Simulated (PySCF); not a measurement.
# 4-hydroxy-1-fluorobenzene: NMR shifts

Aim: predict the NMR shifts of 4-hydroxy-1-fluorobenzene (`Oc1ccc(F)cc1`).

The runs use PySCF 2.14.0, with density-fitted response routines of our own; the level of theory stands in each step. All values are computed, except where a source is named. Atoms count from 0, in the outputs and in this text.

**Measured values to compare with.**

From G. Saielli, R. Bini, A. Bagno, Computational 19F NMR. 2. Organic compounds, RSC Adv. 2014, ESI (exp. from Berger-Braun-Kalinowski 1994 and Everett 1995): ¹⁹F shift of F5 against CFCl3 (phase not stated) -124.6 ppm.

The runs below are set against these values where they give the same quantity.

## Step 1: The molecule as given

13 atoms, charge 0, multiplicity 1; geometry from: GFN2-xTB.

Bonds of the start (Å): O0–C1 1.36, C1–C2 1.39, C2–C3 1.38, C3–C4 1.38, C4–F5 1.35, C4–C6 1.38, C6–C7 1.38, C7–C1 1.39, O0–H8 0.96, C2–H9 1.08, C3–H10 1.08, C6–H11 1.08, C7–H12 1.08.

## Step 2: Shielding tensors: PBE0/pcSseg-1

Job settings and geometry (Å):

```
{"job": {"kind": "nmr", "xc": "PBE0", "basis": "pcSseg-1"}, "charge": 0, "multiplicity": 1}
O     -2.164952    -0.895102    -0.891928
C     -0.996294    -0.410264    -0.397551
C      0.079877    -0.096204    -1.220234
C      1.253448     0.395303    -0.677892
C      1.335222     0.566781     0.690322
F      2.480486     1.046164     1.225207
C      0.276836     0.261119     1.527951
C     -0.891681    -0.228150     0.979601
H     -2.110121    -0.976698    -1.851786
H     -0.001266    -0.236899    -2.289451
H      2.095337     0.643264    -1.304207
H      0.375742     0.407934     2.591618
H     -1.737022    -0.476761     1.600622
```

Level: GIAO PBE0/pcSseg-1 NMR shielding, non-relativistic, gas phase.

The log of the run:

```text
coarse grid: 11792 points
cycle   1  E = -406.0676651343  dE =  1.532e+00  |g| = 6.870e-01  |ddm| = 3.599e+00
cycle   2  E = -406.0111833833  dE =  5.648e-02  |g| = 9.142e-01  |ddm| = 1.345e+00
cycle   3  E = -406.1506053797  dE = -1.394e-01  |g| = 1.174e-01  |ddm| = 8.306e-01
cycle   4  E = -406.1534801841  dE = -2.875e-03  |g| = 4.072e-02  |ddm| = 1.401e-01
cycle   5  E = -406.1538426001  dE = -3.624e-04  |g| = 1.468e-02  |ddm| = 4.692e-02
cycle   6  E = -406.1538945022  dE = -5.190e-05  |g| = 3.884e-03  |ddm| = 1.672e-02
cycle   7  E = -406.1538981499  dE = -3.648e-06  |g| = 1.288e-03  |ddm| = 4.586e-03
final grid: 116920 points
cycle   8  E = -406.2163785153  dE = -2.603e-05  |g| = 9.822e-03  |ddm| = 3.560e-02
cycle   9  E = -406.2163563923  dE =  2.212e-05  |g| = 1.480e-02  |ddm| = 2.035e-02
cycle  10  E = -406.2163986554  dE = -4.226e-05  |g| = 1.075e-03  |ddm| = 1.257e-02
cycle  11  E = -406.2163988828  dE = -2.274e-07  |g| = 1.760e-04  |ddm| = 1.035e-03
cycle  12  E = -406.2163988876  dE = -4.794e-09  |g| = 9.122e-05  |ddm| = 2.181e-04
cycle  13  E = -406.2163988895  dE = -1.917e-09  |g| = 2.960e-05  |ddm| = 1.165e-04
cycle  14  E = -406.2163988898  dE = -2.296e-10  |g| = 6.537e-06  |ddm| = 3.219e-05
converged SCF energy = -406.2163988898

GIAO shielding tensors (ppm)
atom      isotropic    diamagn.    paramagn.     s11        s22        s33       span
  0 O      214.862     387.743    -172.880    167.753    223.119    253.715     85.961
  1 C       27.495     254.315    -226.820    -61.132     20.189    123.428    184.560
  2 C       68.633     258.052    -189.419    -13.761     63.029    156.630    170.391
  3 C       65.500     255.911    -190.411    -20.039     49.194    167.346    187.386
  4 C       20.846     252.345    -231.499    -59.478     36.445     85.571    145.049
  5 F      300.535     476.965    -176.430    224.455    315.757    361.392    136.936
  6 C       63.976     255.606    -191.630    -22.498     46.548    167.879    190.378
  7 C       66.147     253.330    -187.183    -17.250     47.845    167.845    185.095
  8 H       27.548      31.734      -4.186     19.773     26.258     36.613     16.840
  9 H       25.065      32.268      -7.203     21.448     25.642     28.105      6.657
 10 H       24.546      30.085      -5.539     21.130     25.225     27.282      6.152
 11 H       24.402      29.771      -5.369     21.076     25.011     27.120      6.044
 12 H       24.568      30.315      -5.747     20.927     25.162     27.616      6.689
```

Run time: 28 s. Hardware: 1 thread, shared host.

The references, computed at this level on geometries of the same kind, shield at (ppm): ¹H TMS 31.72, ¹³C TMS 186.9, ¹⁹F CFCl3 170.9, ¹⁷O H2O 336.1. Their shielding less the atom's gives the shift. The references are single molecules in the gas phase, so shifts against H2O, NH3, PH3, H3PO4 or CFCl3 are not on the usual liquid scales and can be off by tens of ppm. Atoms listed in one row are averaged.

```
   atoms                       environment  σ (ppm)  δ (ppm)  δ scaled to CDCl3  measured
      C4  aromatic carbon bearing fluorine     20.8    166.1              160.2         –
      C1    aromatic carbon bearing oxygen     27.5    159.4              153.7         –
  C3, C6                       aromatic CH     64.7    122.2              117.3         –
  C2, C7                       aromatic CH     67.4    119.5              114.8         –
H10, H11        hydrogen on an aromatic CH    24.47     7.24               6.93         –
 H9, H12        hydrogen on an aromatic CH    24.82     6.90               6.61         –
      H8  hydrogen on a phenol-type oxygen    27.55     4.17                  –         –
      O0                phenol-type oxygen    214.9    121.2                  –         –
      F5                     aryl fluorine    300.5   -129.6                  –    -124.6
```

The scaled column applies a straight-line fit of computed shieldings to shifts measured in CDCl3, and one for carbons that bear F (root-mean-square error 0.16 ppm for H, 1.9 ppm for C).

Measured values: G. Saielli, R. Bini, A. Bagno, Computational 19F NMR. 2. Organic compounds, RSC Adv. 2014, ESI (exp. from Berger-Braun-Kalinowski 1994 and Everett 1995), against CFCl3.

The run also stored atomic charges by several schemes (e):

```
 atoms  Mulliken    IAO  Hirshfeld  ESP fit
    O0     -0.38  -0.48      -0.19    -0.57
    C1      0.17   0.21       0.07     0.37
C2, C7     -0.10  -0.19      -0.07    -0.29
C3, C6     -0.13  -0.18      -0.06    -0.27
    C4      0.31   0.27       0.07     0.34
    F5     -0.29  -0.28      -0.09    -0.21
```

Mayer bond orders: O0–C1 1.06, C1–C2 1.37, C2–C3 1.42, C3–C4 1.44, C4–F5 0.88, C4–C6 1.42, C6–C7 1.44, C7–C1 1.40.

Ring of atoms C1, C2, C3, C4, C6, C7: NICS(0) -11.0, NICS(1) -11.0, NICS(1)zz -26.4 ppm (means of both faces).

## Step 3: Outcome

| quantity | value |
| --- | --- |
| ¹³C shifts against TMS (PBE0/pcSseg-1, means over atoms taken as alike) | 166.1, 159.4, 122.2, 119.5 ppm |
| ¹H shifts against TMS (PBE0/pcSseg-1, means over atoms taken as alike) | 7.24, 6.90, 4.17 ppm |
| ¹⁷O shifts against H2O (PBE0/pcSseg-1) | 121.2 ppm |
| ¹⁹F shifts against CFCl3 (PBE0/pcSseg-1) | -129.6 ppm |
| measured, and computed on the same scale | F5 δ -124.6, -129.6 ppm |

In words: The one measured ¹⁹F shift is missed by -5.0 ppm (computed less measured, unscaled). Vibration, temperature and solvent are missing from the calculation, and it holds one conformer, so part of the miss against the measured shifts is not the functional's. NICS(1)zz of -26 ppm above the planar ring from C1 marks a diatropic (aromatic) ring current.
